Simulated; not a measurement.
# CH₈BNSi: one molecule under many settings, part 2 of 2

Gaussian basis; the settings change from run to run. The steps go on from the part before.

## Step 7: BHLYP/aug-cc-pVDZ

Options: charge -1, multiplicity 2, coordinates scaled by 1.25, the search for lower states set to full.

File in.yaml:

```yaml
crystal:
  periodic: [false, false, false]
  atoms:
    - {symbol: B, position_ang: [0.050247, -0.446544, 2.722157]}
    - {symbol: N, position_ang: [0.808227, -0.497316, 1.149126]}
    - {symbol: Si, position_ang: [0.431964, 0.850878, -0.531377]}
    - {symbol: C, position_ang: [-0.781238, -0.195466, -2.223174]}
    - {symbol: H, position_ang: [0.412021, -1.468630, 3.756151]}
    - {symbol: H, position_ang: [-0.956718, 0.625218, 3.007925]}
    - {symbol: H, position_ang: [1.651147, -1.419521, 0.958199]}
    - {symbol: H, position_ang: [2.072597, 1.408170, -1.212571]}
    - {symbol: H, position_ang: [-0.491517, 2.306733, 0.148438]}
    - {symbol: H, position_ang: [-0.980017, 0.660568, -3.269818]}
    - {symbol: H, position_ang: [-0.119164, -1.291882, -2.698684]}
    - {symbol: H, position_ang: [-2.001547, -0.601209, -1.763872]}
basis:
  gaussian: {orbitals: aug-cc-pVDZ}
total_charge: -1
magnetization: {spin_polarized: true, initial_magnetization: 1}
hamiltonian: {xc: {name: BHLYP}}
scf: {lower_state_search: full}
```

Launch:

```bash
$ dft run in.yaml --threads 2 --pin off --events-out ev --progress --plain --max-ram 32768MiB --backend cpu
```

The log of the run, cut to the lines that bear on the results:

```text
Functional definition: BHLYP
  name "BHLYP"
  cite "Becke, J. Chem. Phys. 98, 1372 (1993) doi:10.1063/1.464304"
  cite "Becke, Phys. Rev. A 38, 3098 (1988) doi:10.1103/PhysRevA.38.3098"
  cite "Lee, Yang & Parr, Phys. Rev. B 37, 785 (1988) doi:10.1103/PhysRevB.37.785"
[...]
1684 factors; their error is unknown
[...]
mean field -11201.12527235 eV, -411.6337613634 hartree, gradient 5.1e-5 eV, S^2 0.764247; 9 other end points of the search recorded, 0 dependent functions left out
reference -11201.12551797 eV, -411.6337703900 hartree; 21, 20 occupied and 147, 148 virtual orbitals, 1684 factors
Total energy: -11201.12551797 eV, -411.6337703900 hartree
```

It took 27 s on 2 threads, shared host; peak memory 0.62 GiB.

⟨S²⟩ 0.764.

## Step 8: SPW92/def2-mTZVP

File in.yaml:

```yaml
crystal:
  periodic: [false, false, false]
  atoms:
    - {symbol: B, position_ang: [0.040197, -0.357235, 2.177726]}
    - {symbol: N, position_ang: [0.646581, -0.397853, 0.919301]}
    - {symbol: Si, position_ang: [0.345571, 0.680703, -0.425101]}
    - {symbol: C, position_ang: [-0.624990, -0.156373, -1.778540]}
    - {symbol: H, position_ang: [0.329617, -1.174904, 3.004921]}
    - {symbol: H, position_ang: [-0.765375, 0.500175, 2.406340]}
    - {symbol: H, position_ang: [1.320917, -1.135617, 0.766559]}
    - {symbol: H, position_ang: [1.658078, 1.126536, -0.970057]}
    - {symbol: H, position_ang: [-0.393213, 1.845386, 0.118751]}
    - {symbol: H, position_ang: [-0.784013, 0.528455, -2.615854]}
    - {symbol: H, position_ang: [-0.095331, -1.033505, -2.158947]}
    - {symbol: H, position_ang: [-1.601238, -0.480967, -1.411098]}
basis:
  gaussian: {orbitals: def2-mTZVP}
hamiltonian: {xc: {name: SPW92}}
output: {forces: true}
```

Launched as before.

The log of the run, cut to the lines that bear on the results:

```text
Functional definition: SPW92
  name "SPW92"
  cite "Dirac, Proc. Camb. Phil. Soc. 26, 376 (1930) doi:10.1017/S0305004100016108"
  cite "Slater, Phys. Rev. 81, 385 (1951) doi:10.1103/PhysRev.81.385"
  cite "Perdew & Wang, Phys. Rev. B 45, 13244 (1992) doi:10.1103/PhysRevB.45.13244"
[...]
1062 factors; their error is unknown
[...]
mean field -11150.67734106 eV, -409.7798340835 hartree, gradient 4.0e-5 eV, S^2 0.000000; 0 other end points of the search recorded, 0 dependent functions left out
[...]
reference -11150.67738684 eV, -409.7798357656 hartree; 20, 20 occupied and 83, 83 virtual orbitals, 1062 factors
Total energy: -11150.67738684 eV, -409.7798357656 hartree
Atom 0 at     0.040197    -0.357235     2.177726 Å, force     0.104451     0.013915    -0.247693 eV/Å
Atom 1 at     0.646581    -0.397853     0.919301 Å, force    -0.452454     0.341465     0.346331 eV/Å
Atom 2 at     0.345571     0.680703    -0.425101 Å, force    -0.142101    -0.137384    -0.200695 eV/Å
Atom 3 at    -0.624990    -0.156373    -1.778540 Å, force     0.245280     0.180525     0.341829 eV/Å
Atom 4 at     0.329617    -1.174904     3.004921 Å, force     0.062702    -0.134525     0.100632 eV/Å
Atom 5 at    -0.765375     0.500175     2.406340 Å, force    -0.120847     0.154012     0.002869 eV/Å
Atom 6 at     1.320917    -1.135617     0.766559 Å, force     0.432084    -0.453904    -0.108556 eV/Å
Atom 7 at     1.658078     1.126536    -0.970057 Å, force     0.179784     0.053728    -0.059468 eV/Å
Atom 8 at    -0.393213     1.845386     0.118751 Å, force    -0.102330     0.147386     0.114290 eV/Å
Atom 9 at    -0.784013     0.528455    -2.615854 Å, force    -0.057292     0.163093    -0.240059 eV/Å
Atom 10 at    -0.095331    -1.033505    -2.158947 Å, force     0.119340    -0.236489    -0.128309 eV/Å
Atom 11 at    -1.601238    -0.480967    -1.411098 Å, force    -0.268617    -0.091822     0.078829 eV/Å
Dipole moment:     0.104127    -0.147870    -0.384641 e Å
```

Wall time 1.5 s (2 threads, shared host).

Largest force 0.664 eV/Å, dipole 2.04 D.

## Step 9: BHLYP/def2-mTZVP

This run has coordinates scaled by 1.25, density fitting with def2-universal-jkfit, D3(BJ) with three-body dispersion, the search for lower states set to full.

File in.yaml:

```yaml
crystal:
  periodic: [false, false, false]
  atoms:
    - {symbol: B, position_ang: [0.050247, -0.446544, 2.722157]}
    - {symbol: N, position_ang: [0.808227, -0.497316, 1.149126]}
    - {symbol: Si, position_ang: [0.431964, 0.850878, -0.531377]}
    - {symbol: C, position_ang: [-0.781238, -0.195466, -2.223174]}
    - {symbol: H, position_ang: [0.412021, -1.468630, 3.756151]}
    - {symbol: H, position_ang: [-0.956718, 0.625218, 3.007925]}
    - {symbol: H, position_ang: [1.651147, -1.419521, 0.958199]}
    - {symbol: H, position_ang: [2.072597, 1.408170, -1.212571]}
    - {symbol: H, position_ang: [-0.491517, 2.306733, 0.148438]}
    - {symbol: H, position_ang: [-0.980017, 0.660568, -3.269818]}
    - {symbol: H, position_ang: [-0.119164, -1.291882, -2.698684]}
    - {symbol: H, position_ang: [-2.001547, -0.601209, -1.763872]}
basis:
  gaussian: {orbitals: def2-mTZVP, fitting: {mean_field: def2-universal-jkfit}}
hamiltonian: {xc: {name: BHLYP}, dispersion: d3bjatm}
scf: {lower_state_search: full}
output: {forces: true}
```

Launched as before.

The log of the run, cut to the lines that bear on the results:

```text
Functional definition: BHLYP
  name "BHLYP"
  cite "Becke, J. Chem. Phys. 98, 1372 (1993) doi:10.1063/1.464304"
  cite "Becke, Phys. Rev. A 38, 3098 (1988) doi:10.1103/PhysRevA.38.3098"
  cite "Lee, Yang & Parr, Phys. Rev. B 37, 785 (1988) doi:10.1103/PhysRevB.37.785"
[...]
499 factors; integrals over basis functions are off by at most 8.8e-1 eV
[...]
mean field -11200.87971626 eV, -411.6247373437 hartree, gradient 4.5e-5 eV, S^2 0.000000; 0 other end points of the search recorded, 0 dependent functions left out
[...]
reference -11200.87995063 eV, -411.6247459567 hartree; 20, 20 occupied and 83, 83 virtual orbitals, 499 factors
Total energy: -11201.23433737 eV, -411.6377694288 hartree
Atom 0 at     0.050247    -0.446544     2.722157 Å, force     1.063032    -0.048333    -2.348110 eV/Å
Atom 1 at     0.808227    -0.497316     1.149126 Å, force     0.104158    -1.079846     1.629265 eV/Å
Atom 2 at     0.431964     0.850878    -0.531377 Å, force     0.137428    -0.715738     0.746547 eV/Å
Atom 3 at    -0.781238    -0.195466    -2.223174 Å, force    -0.860400    -0.773751    -1.127990 eV/Å
Atom 4 at     0.412021    -1.468630     3.756151 Å, force    -0.852974     2.630386    -2.806191 eV/Å
Atom 5 at    -0.956718     0.625218     3.007925 Å, force     2.670325    -2.765576    -0.891101 eV/Å
Atom 6 at     1.651147    -1.419521     0.958199 Å, force    -3.779980     4.111329     0.842894 eV/Å
Atom 7 at     2.072597     1.408170    -1.212571 Å, force    -2.938775    -1.056057     1.256133 eV/Å
Atom 8 at    -0.491517     2.306733     0.148438 Å, force     1.663280    -2.710828    -1.186604 eV/Å
Atom 9 at    -0.980017     0.660568    -3.269818 Å, force     0.738772    -2.913348     3.703025 eV/Å
Atom 10 at    -0.119164    -1.291882    -2.698684 Å, force    -2.268079     3.866814     1.734880 eV/Å
Atom 11 at    -2.001547    -0.601209    -1.763872 Å, force     4.323214     1.454948    -1.552749 eV/Å
Dipole moment:     0.017755    -0.017151    -0.332453 e Å
```

Run time: 2 s. Hardware: 2 threads, shared host.

Largest force 5.648 eV/Å, dipole 1.60 D.

## Step 10: HSE06/ANO-RCC-VTZP

Set apart from the defaults: atoms shaken by 0.08 Å, finite nuclei, D3(BJ) dispersion, relativity set to scalar.

File in.yaml:

```yaml
crystal:
  periodic: [false, false, false]
  atoms:
    - {symbol: B, position_ang: [0.168467, -0.324838, 2.166176]}
    - {symbol: N, position_ang: [0.767730, -0.353284, 0.880222]}
    - {symbol: Si, position_ang: [0.269007, 0.679924, -0.513747]}
    - {symbol: C, position_ang: [-0.646530, -0.123874, -1.831453]}
    - {symbol: H, position_ang: [0.345076, -1.174397, 2.966409]}
    - {symbol: H, position_ang: [-0.726800, 0.500712, 2.303597]}
    - {symbol: H, position_ang: [1.296898, -1.205491, 0.872422]}
    - {symbol: H, position_ang: [1.613969, 1.095044, -0.961840]}
    - {symbol: H, position_ang: [-0.334747, 1.863359, 0.196315]}
    - {symbol: H, position_ang: [-0.709064, 0.619441, -2.604650]}
    - {symbol: H, position_ang: [-0.158588, -0.993595, -2.142122]}
    - {symbol: H, position_ang: [-1.668085, -0.427279, -1.425316]}
basis:
  gaussian: {orbitals: ANO-RCC-VTZP, nuclear_model: gaussian}
hamiltonian: {xc: {name: HSE06}, dispersion: d3bj, pseudopotentials: {relativity: scalar}}
output: {forces: true}
```

The command is unchanged.

The log of the run, cut to the lines that bear on the results:

```text
Functional definition: HSE06
  name "HSE06"
  cite "Heyd, Scuseria & Ernzerhof, J. Chem. Phys. 118, 8207 (2003) doi:10.1063/1.1564060"
  cite "Krukau, Vydrov, Izmaylov & Scuseria, J. Chem. Phys. 125, 224106 (2006) doi:10.1063/1.2404663"
  cite "Heyd & Scuseria, J. Chem. Phys. 120, 7274 (2004) doi:10.1063/1.1668634"
  cite "Ernzerhof & Perdew, J. Chem. Phys. 109, 3313 (1998) doi:10.1063/1.476928"
  cite "Perdew, Burke & Ernzerhof, Phys. Rev. Lett. 77, 3865 (1996) doi:10.1103/PhysRevLett.77.3865"
  parent pbe
[...]
  # The whole range is PBE's own exchange, as in plane waves. The composition of these papers is wPBEh.
[...]
1563 factors; their error is unknown
139 factors; integrals over basis functions are off by at most 9.7e-7 eV
[...]
Atom 2 at     0.269007     0.679924    -0.513747 Å, force     2.092990     0.219628     2.692792 eV/Å
Atom 3 at    -0.646530    -0.123874    -1.831453 Å, force    -2.584780     0.213040     1.227600 eV/Å
Atom 4 at     0.345076    -1.174397     2.966409 Å, force     0.395822    -0.175372     0.302280 eV/Å
Atom 5 at    -0.726800     0.500712     2.303597 Å, force     0.544304    -0.185771     0.327378 eV/Å
Atom 6 at     1.296898    -1.205491     0.872422 Å, force     0.600779    -0.042980    -1.014277 eV/Å
Atom 7 at     1.613969     1.095044    -0.961840 Å, force     0.048349     0.255199    -0.549397 eV/Å
Atom 8 at    -0.334747     1.863359     0.196315 Å, force    -0.174100    -0.389706    -0.443642 eV/Å
Atom 9 at    -0.709064     0.619441    -2.604650 Å, force    -0.365840     0.091849    -0.699569 eV/Å
Atom 10 at    -0.158588    -0.993595    -2.142122 Å, force     0.827420    -1.324459    -0.751896 eV/Å
Atom 11 at    -1.668085    -0.427279    -1.425316 Å, force     1.103156     0.501231    -0.814237 eV/Å
Dipole moment:    -0.043834    -0.183479    -0.460771 e Å
```

Wall time 19 s (2 threads, shared host); peak memory 0.94 GiB.

Largest force 3.418 eV/Å, dipole 2.39 D.

## Step 11: All runs side by side

| level | charge | multiplicity | geometry | functions | energy (eV) | time |
| --- | --- | --- | --- | --- | --- | --- |
| PBE/6-31++G** | 0 | 1 | shaken | 128 | -11203.464 | 2.3 s |
| SPW92/aug-pcseg-2 | 0 | 1 | relaxed | 372 | -11151.609 | 3.4 s |
| PBE0-DH/cc-pVTZ | -1 | 2 | relaxed | 236 | -11204.930 | 25 s |
| BHLYP/6-31G* | 0 | 1 | relaxed | 80 | -11210.814 | 2.2 s |
| BLYP/pcseg-2 | 0 | 1 | relaxed | 236 | -11213.558 | 3.4 s |
| BHLYP/aug-cc-pVDZ | -1 | 2 | scaled | 168 | -11201.126 | 27 s |
| SPW92/def2-mTZVP | 0 | 1 | relaxed | 103 | -11150.677 | 1.5 s |
| BHLYP/def2-mTZVP | 0 | 1 | scaled | 103 | -11201.234 | 2 s |
| HSE06/ANO-RCC-VTZP | 0 | 1 | shaken | 236 | -11224.423 | 19 s |

## Step 12: Results

What follows sums up all 2 parts.

```
                                         quantity                    value
                                             runs                        9
                                         quickest  SPW92/def2-mTZVP, 1.5 s
                                          slowest  BHLYP/aug-cc-pVDZ, 27 s
spread of total energies, same state and geometry                  62.9 eV
                  dipole, same state and geometry           1.87 to 2.04 D
```

**Reading.** BHLYP/aug-cc-pVDZ took 18 times as long as SPW92/def2-mTZVP. The jobs differ in tasks and options as well as level. Total energies at one charge and spin differ by 63 eV between levels, so only differences within one level mean anything. At the PBE0-D4/def2-TZVP geometry and in the same state, runs without warnings or point charges leave forces up to 0.66 eV/Å (SPW92/def2-mTZVP), against 5.6 eV/Å where the atoms were moved.

Hardware used for the timed runs behind this: 2 threads (processor not recorded), plus one NVIDIA H100 GPU for one of the runs. Some GPUs were shared with other jobs. The program was a development build.
